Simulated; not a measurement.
# SiAs+ (singlet): from Hartree-Fock to the top rungs at distance Si1–As2 = 6.344 Å, 6-31G

Aim: climb from Hartree-Fock through coupled cluster and multireference methods for SiAs+ (singlet) at one geometry and basis, and see what each rung misses.

Method: 6-31G, core rule «outside noble gas», up to 19 orbitals frozen; program: unnamed code, Gaussian basis.

The runs, in order: UHF; CCSD(T) on RHF; CCSD(T) on UHF; BCCD(T) on RHF; CISD; CCSDT(Q) on RHF; CCSDT(Q) on UHF; CASSCF and MRCISD+Q, 2 electrons in 2 orbitals; CASSCF and NEVPT2, 2 electrons in 2 orbitals; CASSCF and MRCISD+Q, 8 electrons in 8 orbitals; CASSCF and NEVPT4(SD), 8 electrons in 8 orbitals; CASSCF and NEVPT2, 8 electrons in 8 orbitals.

34 further runs of the same task are left out: 1 for a known fault of the program, 26 that didn't finish, 7 set aside as unsound or not needed.

## 1. The geometry

The geometry derives from a PBE0/def2-TZVP stationary point (not a proven minimum). One bond is set to the value named and the two fragments are kept rigid. No spin-orbit coupling is included. The filled d shell of As may be among the frozen orbitals whatever the setting's name suggests; the logs give the count.

2 atoms, charge 1, spin multiplicity 1.

Atoms are counted from 1 here; the program's logs count them from 0.

No contacts short enough for the rule that draws bonds.

In the tables R marks a restricted determinant and U an unrestricted one; 'pair' is the active space of 2 electrons in 2 orbitals; 'valence' is the active space of 8 electrons in 8 orbitals; energies count from the table's Hartree-Fock row.

## 2. UHF

in.yaml

```yaml
crystal:
  periodic: [false, false, false]
  atoms:
    - {symbol: Si, position_ang: [0.000000, 0.000000, 0.000000]}
    - {symbol: As, position_ang: [0.000000, 0.000000, 6.344000]}
basis:
  gaussian: {orbitals: 6-31G}
total_charge: 1
magnetization: {spin_polarized: true, initial_magnetization: 0}
hamiltonian: {xc: hf}
output: {orbitals: {seedname: orbitals}}
```

Run with:

```bash
dft run in.yaml --threads 1 --pin off --events-out ev --progress --plain --max-ram 2393MiB
```

Log, cut to the lines that bear on the results:

```text
Functional definition: HF
  name "HF"
  cite "Fock, Z. Phys. 61, 126 (1930) doi:10.1007/BF01340294"
  parent pbe
[...]
390 factors; integrals over basis functions are off by at most 6.2e-4 eV
[...]
mean field -68636.99774548 eV, -2522.3631433184 hartree, gradient 9.5e-6 eV, S^2 1.999631; 12 other end points of the search recorded, 0 dependent functions left out
reference -68636.99774548 eV, -2522.3631433184 hartree; 23, 23 occupied and 19, 19 virtual orbitals, 390 factors
Total energy: -68636.99774548 eV, -2522.3631433184 hartree
```

It took 16 s on 1 thread of Intel Xeon Platinum 8488C, shared host.

From the report: ⟨S²⟩ of the determinant 2.000 (pure singlet: 0.00). The determinant is far from a pure spin state, so its energy mixes those of several spin states (harmless only where they are near-degenerate, as at dissociation).

The unrestricted solution breaks the spin symmetry, so the restricted determinant is unstable here.

## 3. CCSD(T) on RHF

in.yaml: that of step 2 with these lines changed.

```diff
@@ -8,4 +8,3 @@
 total_charge: 1
-magnetization: {spin_polarized: true, initial_magnetization: 0}
-hamiltonian: {xc: hf}
-output: {orbitals: {seedname: orbitals}}
+magnetization: {spin_polarized: false}
+correlation: {method: ccsd_t, electrons: outside_noble_gas}
```

Same command.

Log, cut to the lines that bear on the results:

```text
Functional definition: HF
  name "HF"
  cite "Fock, Z. Phys. 61, 126 (1930) doi:10.1007/BF01340294"
  parent pbe
[...]
390 factors; integrals over basis functions are off by at most 6.2e-4 eV
[...]
mean field -68633.31374550 eV, -2522.2277588161 hartree, gradient 2.0e-6 eV, S^2 0.000000; 32 other end points of the search recorded, 0 dependent functions left out; unrestricted orbitals would lower it
[...]
determinant -68633.31374550 eV, -2522.2277588161 hartree, with singles and doubles -68636.40001928 eV, -2522.3411772855 hartree
determinant -68633.14169257 eV, -2522.2214359877 hartree, with singles and doubles -68636.18109063 eV, -2522.3331318061 hartree
determinant -68633.12821040 eV, -2522.2209405269 hartree, with singles and doubles -68636.34003236 eV, -2522.3389728069 hartree
determinant -68633.11009169 eV, -2522.2202746765 hartree, with singles and doubles -68636.31913694 eV, -2522.3382049145 hartree
[...]
determinant -68630.79955068 eV, -2522.1353638607 hartree, with singles and doubles -68635.89425299 eV, -2522.3225907172 hartree
determinant -68630.79955068 eV, -2522.1353638607 hartree, with no singles and doubles
unrestricted determinant -68636.99774335 eV, -2522.3631432401 hartree, S^2 1.9996
19 core orbitals not correlated: weight in the atoms' cores, before any rotation towards them, 1.000 or more for the frozen orbitals, at most 0.000 for the correlated occupied ones
reference -68633.11009169 eV, -2522.2202746765 hartree; 4, 4 occupied and 19, 19 virtual orbitals, 390 factors
second order -2.58954758 eV of doubles, -0.00000000 eV of singles
cycle   1  -2.15098118 eV  change   -5.8e-1 eV  update   1.9e-1
[...]
cycle  62  -4.46770028 eV  change    7.1e-7 eV  update   4.0e-7
perturbative correction -2.81940982 eV, -0.1036113999 hartree
WARN: the results are in doubt because among natural orbitals full CI differs from the method by +0.341 eV
Total energy: -68640.39720179 eV, -2522.4880710335 hartree
In doubt: among natural orbitals full CI differs from the method by +0.341 eV
```

Run time: 20 s. Hardware: 1 thread of Intel Xeon Platinum 8488C, shared host.

From the report: correlation -7.2871 eV; T1 0.316; largest double amplitude 1.68. Mind the lines of doubt at the end of the log.

## 4. CCSD(T) on UHF

in.yaml: that of step 3 with these lines changed.

```diff
@@ -8,3 +8,3 @@
 total_charge: 1
-magnetization: {spin_polarized: false}
+magnetization: {spin_polarized: true, initial_magnetization: 0}
 correlation: {method: ccsd_t, electrons: outside_noble_gas}
```

Launched as before.

Log, cut to the lines that bear on the results:

```text
Functional definition: HF
  name "HF"
  cite "Fock, Z. Phys. 61, 126 (1930) doi:10.1007/BF01340294"
  parent pbe
[...]
390 factors; integrals over basis functions are off by at most 6.2e-4 eV
[...]
mean field -68636.99774548 eV, -2522.3631433183 hartree, gradient 6.6e-6 eV, S^2 1.999631; 56 other end points of the search recorded, 0 dependent functions left out
determinant -68636.99774548 eV, -2522.3631433183 hartree, with singles and doubles -68638.67128833 eV, -2522.4246448838 hartree
determinant -68636.99773364 eV, -2522.3631428831 hartree, with singles and doubles -68638.67143732 eV, -2522.4246503590 hartree
determinant -68636.99772134 eV, -2522.3631424312 hartree, with singles and doubles -68638.67122521 eV, -2522.4246425641 hartree
determinant -68636.99745767 eV, -2522.3631327415 hartree, with singles and doubles -68638.69615398 eV, -2522.4255586796 hartree
[...]
determinant -68634.07771805 eV, -2522.2558342896 hartree, with no singles and doubles
determinant -68634.07192355 eV, -2522.2556213456 hartree, with no singles and doubles
determinant -68633.90598194 eV, -2522.2495231040 hartree, with no singles and doubles
determinant -68633.89734119 eV, -2522.2492055623 hartree, with no singles and doubles
19 core orbitals not correlated: weight in the atoms' cores, before any rotation towards them, 1.000 or more for the frozen orbitals, at most 0.000 for the correlated occupied ones
reference -68636.99772157 eV, -2522.3631424398 hartree; 4, 4 occupied and 19, 19 virtual orbitals, 390 factors
second order -0.93799371 eV of doubles, -0.00000000 eV of singles
cycle   1  -1.26471801 eV  change   -3.3e-1 eV  update   6.9e-2
[...]
cycle  42  -2.32547982 eV  change   -1.5e-6 eV  update   5.7e-7
perturbative correction -0.31463962 eV, -0.0115627926 hartree
WARN: the results are in doubt because among natural orbitals full CI differs from the method by +1.805 eV
Total energy: -68639.63784101 eV, -2522.4601650396 hartree
In doubt: among natural orbitals full CI differs from the method by +1.805 eV
```

It took 1.7 min on 1 thread of Intel Xeon Platinum 8488C, shared host.

From the report: ⟨S²⟩ of the determinant 2.000 (pure singlet: 0.00); correlation -2.6401 eV; T1 0.010; largest double amplitude 0.79. The determinant is far from a pure spin state, so its energy mixes those of several spin states (harmless only where they are near-degenerate, as at dissociation). Mind the lines of doubt at the end of the log.

## 5. BCCD(T) on RHF

in.yaml: that of step 4 with these lines changed.

```diff
@@ -8,3 +8,3 @@
 total_charge: 1
-magnetization: {spin_polarized: true, initial_magnetization: 0}
-correlation: {method: ccsd_t, electrons: outside_noble_gas}
+magnetization: {spin_polarized: false}
+correlation: {method: bccd_t, electrons: outside_noble_gas}
```

Launched as before.

Log, cut to the lines that bear on the results:

```text
Functional definition: HF
  name "HF"
  cite "Fock, Z. Phys. 61, 126 (1930) doi:10.1007/BF01340294"
  parent pbe
[...]
390 factors; integrals over basis functions are off by at most 6.2e-4 eV
[...]
mean field -68633.31374550 eV, -2522.2277588161 hartree, gradient 2.0e-6 eV, S^2 0.000000; 32 other end points of the search recorded, 0 dependent functions left out; unrestricted orbitals would lower it
[...]
determinant -68633.31374550 eV, -2522.2277588161 hartree, with singles and doubles -68636.40001928 eV, -2522.3411772855 hartree
determinant -68633.14169257 eV, -2522.2214359877 hartree, with singles and doubles -68636.18109063 eV, -2522.3331318061 hartree
determinant -68633.12821040 eV, -2522.2209405269 hartree, with singles and doubles -68636.34003236 eV, -2522.3389728069 hartree
determinant -68633.11009169 eV, -2522.2202746765 hartree, with singles and doubles -68636.31913694 eV, -2522.3382049145 hartree
[...]
determinant -68630.79955068 eV, -2522.1353638607 hartree, with singles and doubles -68635.89425299 eV, -2522.3225907172 hartree
determinant -68630.79955068 eV, -2522.1353638607 hartree, with no singles and doubles
unrestricted determinant -68636.99774335 eV, -2522.3631432401 hartree, S^2 1.9996
19 core orbitals not correlated: weight in the atoms' cores, before any rotation towards them, 1.000 or more for the frozen orbitals, at most 0.000 for the correlated occupied ones
reference -68633.11009169 eV, -2522.2202746765 hartree; 4, 4 occupied and 19, 19 virtual orbitals, 390 factors
second order -2.58954758 eV of doubles, -0.00000000 eV of singles
cycle   1  -0.12814354 eV  change     4.3e0 eV  update    1.5e0
[...]
cycle  35  -4.46931140 eV  change   -4.2e-6 eV  update   2.6e-6
perturbative correction -0.33532853 eV, -0.0123230962 hartree
WARN: the results are in doubt because among natural orbitals full CI differs from the method by +0.121 eV
Total energy: -68637.91473161 eV, -2522.3968419372 hartree
In doubt: among natural orbitals full CI differs from the method by +0.121 eV
```

Run time: 17 s. Hardware: 1 thread of Intel Xeon Platinum 8488C, shared host.

From the report: correlation -4.8046 eV; largest double amplitude 0.96. Mind the lines of doubt at the end of the log.

## 6. CISD

in.yaml: that of step 5 with these lines changed.

```diff
@@ -8,3 +8,2 @@
 total_charge: 1
-magnetization: {spin_polarized: false}
-correlation: {method: bccd_t, electrons: outside_noble_gas}
+correlation: {active_space: {ras: {orbitals: [4, 0, 19], electrons: 8, max_holes: 2, max_particles: 2}, fixed_orbitals: true}}
```

Same command.

Log, cut to the lines that bear on the results:

```text
Functional definition: HF
  name "HF"
  cite "Fock, Z. Phys. 61, 126 (1930) doi:10.1007/BF01340294"
  parent pbe
[...]
390 factors; integrals over basis functions are off by at most 6.2e-4 eV
[...]
mean field -68633.31374550 eV, -2522.2277588161 hartree, gradient 2.0e-6 eV, S^2 0.000000; 24 other end points of the search recorded, 0 dependent functions left out
reference -68633.31374550 eV, -2522.2277588161 hartree; 23, 23 occupied and 19, 19 virtual orbitals, 390 factors
state -68636.42165333 eV, -2522.3419723224 hartree
Total energy: -68636.42165333 eV, -2522.3419723224 hartree
```

Run time: 3.5 s. Hardware: 1 thread of Intel Xeon Platinum 8488C, shared host.

From the report: 2,343 determinants.

## 7. CCSDT(Q) on RHF

in.yaml: that of step 6 with these lines changed.

```diff
@@ -8,2 +8,3 @@
 total_charge: 1
-correlation: {active_space: {ras: {orbitals: [4, 0, 19], electrons: 8, max_holes: 2, max_particles: 2}, fixed_orbitals: true}}
+magnetization: {spin_polarized: false}
+correlation: {method: ccsdt_q, electrons: outside_noble_gas}
```

Same command.

Log, cut to the lines that bear on the results:

```text
Functional definition: HF
  name "HF"
  cite "Fock, Z. Phys. 61, 126 (1930) doi:10.1007/BF01340294"
  parent pbe
[...]
634 factors; integrals over basis functions are off by at most 4.9e-8 eV
[...]
mean field -68633.31375747 eV, -2522.2277592561 hartree, gradient 2.7e-6 eV, S^2 0.000000; 33 other end points of the search recorded, 0 dependent functions left out; unrestricted orbitals would lower it
[...]
determinant -68633.31375747 eV, -2522.2277592561 hartree, with singles and doubles -68636.40008141 eV, -2522.3411795689 hartree
determinant -68633.14171549 eV, -2522.2214368301 hartree, with singles and doubles -68636.18115868 eV, -2522.3331343069 hartree
determinant -68633.12823648 eV, -2522.2209414853 hartree, with singles and doubles -68636.34011311 eV, -2522.3389757747 hartree
determinant -68633.11011857 eV, -2522.2202756647 hartree, with singles and doubles -68636.31921453 eV, -2522.3382077660 hartree
[...]
determinant -68630.79953901 eV, -2522.1353634317 hartree, with singles and doubles -68635.89434032 eV, -2522.3225939268 hartree
determinant -68630.79953901 eV, -2522.1353634317 hartree, with no singles and doubles
unrestricted determinant -68636.99774381 eV, -2522.3631432571 hartree, S^2 1.9996
19 core orbitals not correlated: weight in the atoms' cores, before any rotation towards them, 1.000 or more for the frozen orbitals, at most 0.000 for the correlated occupied ones
reference -68633.11011857 eV, -2522.2202756647 hartree; 4, 4 occupied and 19, 19 virtual orbitals, 634 factors
second order -2.58959294 eV of doubles, -0.00000000 eV of singles
cycle   1  -2.15104273 eV  change   -5.8e-1 eV  update   1.9e-1
[...]
cycle 103  -4.68975841 eV  change    4.6e-8 eV  update   1.0e-7
perturbative correction -0.38366933 eV, -0.0140995879 hartree
WARN: the results are in doubt because among natural orbitals full CI differs from the method by +0.653 eV
Total energy: -68638.18354632 eV, -2522.4067206954 hartree
In doubt: among natural orbitals full CI differs from the method by +0.653 eV
```

It took 28 s on 1 thread of Intel Xeon Platinum 8488C, shared host.

From the report: correlation -5.0734 eV; T1 0.333; largest double amplitude 1.75. Mind the lines of doubt at the end of the log.

## 8. CCSDT(Q) on UHF

in.yaml: that of step 7 with these lines changed.

```diff
@@ -8,3 +8,3 @@
 total_charge: 1
-magnetization: {spin_polarized: false}
+magnetization: {spin_polarized: true, initial_magnetization: 0}
 correlation: {method: ccsdt_q, electrons: outside_noble_gas}
```

The command is unchanged.

Log, cut to the lines that bear on the results:

```text
Functional definition: HF
  name "HF"
  cite "Fock, Z. Phys. 61, 126 (1930) doi:10.1007/BF01340294"
  parent pbe
[...]
634 factors; integrals over basis functions are off by at most 4.9e-8 eV
[...]
mean field -68636.99775982 eV, -2522.3631438455 hartree, gradient 4.6e-10 eV, S^2 1.999631; 48 other end points of the search recorded, 0 dependent functions left out
determinant -68636.99775982 eV, -2522.3631438455 hartree, with singles and doubles -68638.67171147 eV, -2522.4246604338 hartree
determinant -68636.99774808 eV, -2522.3631434140 hartree, with singles and doubles -68638.67121416 eV, -2522.4246421582 hartree
determinant -68636.99773591 eV, -2522.3631429666 hartree, with singles and doubles -68638.67162248 eV, -2522.4246571633 hartree
determinant -68636.99747205 eV, -2522.3631332698 hartree, with singles and doubles -68638.69614250 eV, -2522.4255582578 hartree
[...]
determinant -68633.12823648 eV, -2522.2209414853 hartree, with singles and doubles -68637.57353801 eV, -2522.3843033034 hartree
19 core orbitals not correlated: weight in the atoms' cores, before any rotation towards them, 1.000 or more for the frozen orbitals, at most 0.000 for the correlated occupied ones
reference -68636.99773591 eV, -2522.3631429666 hartree; 4, 4 occupied and 19, 19 virtual orbitals, 634 factors
second order -0.93804500 eV of doubles, -0.00000000 eV of singles
cycle   1  -1.26477385 eV  change   -3.3e-1 eV  update   7.0e-2
[...]
the amplitudes didn't converge, or were refused; trying again from the screening CCSD amplitudes
[...]
cycle  27  -2.53850476 eV  change    1.1e-9 eV  update   4.1e-7
perturbative correction -0.01663148 eV, -0.0006111957 hartree
WARN: the results are in doubt because among natural orbitals full CI differs from the method by +1.800 eV
WARN: the results are in doubt because a second pair is broken (0.99)
Total energy: -68639.55287215 eV, -2522.4570424915 hartree
In doubt: a second pair is broken (0.99)
In doubt: among natural orbitals full CI differs from the method by +1.800 eV
```

Wall time 2 min (1 thread of Intel Xeon Platinum 8488C, shared host).

From the report: ⟨S²⟩ of the determinant 2.000 (pure singlet: 0.00); correlation -2.5551 eV; T1 0.012; largest double amplitude 0.96. The determinant is far from a pure spin state, so its energy mixes those of several spin states (harmless only where they are near-degenerate, as at dissociation). The program marks this result as in doubt; its last lines say why.

## 9. CASSCF and MRCISD+Q, 2 electrons in 2 orbitals

in.yaml: that of step 8 with these lines changed.

```diff
@@ -8,3 +8,2 @@
 total_charge: 1
-magnetization: {spin_polarized: true, initial_magnetization: 0}
-correlation: {method: ccsdt_q, electrons: outside_noble_gas}
+correlation: {method: fic_mrcisd_q, electrons: outside_noble_gas, active_space: {window: {electrons: 2, orbitals: 2}}}
```

The command is unchanged.

Log, cut to the lines that bear on the results:

```text
Functional definition: HF
  name "HF"
  cite "Fock, Z. Phys. 61, 126 (1930) doi:10.1007/BF01340294"
  parent pbe
[...]
390 factors; integrals over basis functions are off by at most 6.2e-4 eV
[...]
mean field -68633.31374550 eV, -2522.2277588161 hartree, gradient 2.0e-6 eV, S^2 0.000000; 24 other end points of the search recorded, 0 dependent functions left out; unrestricted orbitals would lower it
reference -68633.31374550 eV, -2522.2277588161 hartree; 23, 23 occupied and 19, 19 virtual orbitals, 390 factors
state -68635.87369482 eV, -2522.3218352184 hartree
contracted CI cycle   1: correlation 0.00000000 eV, 0.0000000000 hartree, residual 7.78e0 eV
contracted CI cycle   2: correlation -1.59612411 eV, -0.0586564791 hartree, residual 1.91e0 eV
contracted CI cycle   3: correlation -1.65512346 eV, -0.0608246654 hartree, residual 4.55e-1 eV
[...]
contracted CI cycle   6: correlation -1.68756029 eV, -0.0620166966 hartree, residual 3.40e-1 eV
contracted CI cycle   7: correlation -1.69057745 eV, -0.0621275754 hartree, residual 1.27e-1 eV
contracted CI cycle   8: correlation -1.69121527 eV, -0.0621510147 hartree, residual 6.67e-2 eV
contracted CI cycle   9: correlation -1.69144375 eV, -0.0621594111 hartree, residual 5.20e-2 eV
contracted CI cycle  10: correlation -1.69161350 eV, -0.0621656497 hartree, residual 4.19e-2 eV
contracted CI cycle  11: correlation -1.69166154 eV, -0.0621674148 hartree, residual 1.61e-2 eV
contracted CI cycle  12: correlation -1.69166910 eV, -0.0621676926 hartree, residual 6.10e-3 eV
contracted CI cycle  13: correlation -1.69166995 eV, -0.0621677241 hartree, residual 2.36e-3 eV
contracted CI cycle  14: correlation -1.69167011 eV, -0.0621677299 hartree, residual 9.12e-4 eV
state -68635.87369482 eV, -2522.3218352184 hartree; corrected -68637.75417907 eV, -2522.3909417401 hartree
Total energy: -68637.75417907 eV, -2522.3909417401 hartree
```

Wall time 11 s (1 thread of Intel Xeon Platinum 8488C, shared host).

From the report: 4 determinants; active occupations 1.00, 1.00.

## 10. CASSCF and NEVPT2, 2 electrons in 2 orbitals

in.yaml: that of step 9 with these lines changed.

```diff
@@ -8,2 +8,2 @@
 total_charge: 1
-correlation: {method: fic_mrcisd_q, electrons: outside_noble_gas, active_space: {window: {electrons: 2, orbitals: 2}}}
+correlation: {method: sc_nevpt2, electrons: outside_noble_gas, active_space: {window: {electrons: 2, orbitals: 2}}}
```

Same command.

Log, cut to the lines that bear on the results:

```text
Functional definition: HF
  name "HF"
  cite "Fock, Z. Phys. 61, 126 (1930) doi:10.1007/BF01340294"
  parent pbe
[...]
390 factors; integrals over basis functions are off by at most 6.2e-4 eV
[...]
mean field -68633.31374550 eV, -2522.2277588161 hartree, gradient 2.0e-6 eV, S^2 0.000000; 24 other end points of the search recorded, 0 dependent functions left out; unrestricted orbitals would lower it
reference -68633.31374550 eV, -2522.2277588161 hartree; 23, 23 occupied and 19, 19 virtual orbitals, 390 factors
state -68635.87369482 eV, -2522.3218352184 hartree
state -68635.87369482 eV, -2522.3218352184 hartree; corrected -68636.98929106 eV, -2522.3628326242 hartree
Total energy: -68636.98929106 eV, -2522.3628326242 hartree
```

Run time: 9.5 s. Hardware: 1 thread of Intel Xeon Platinum 8488C, shared host.

From the report: 4 determinants; active occupations 1.00, 1.00.

(Part 1 of 2 ends here.)
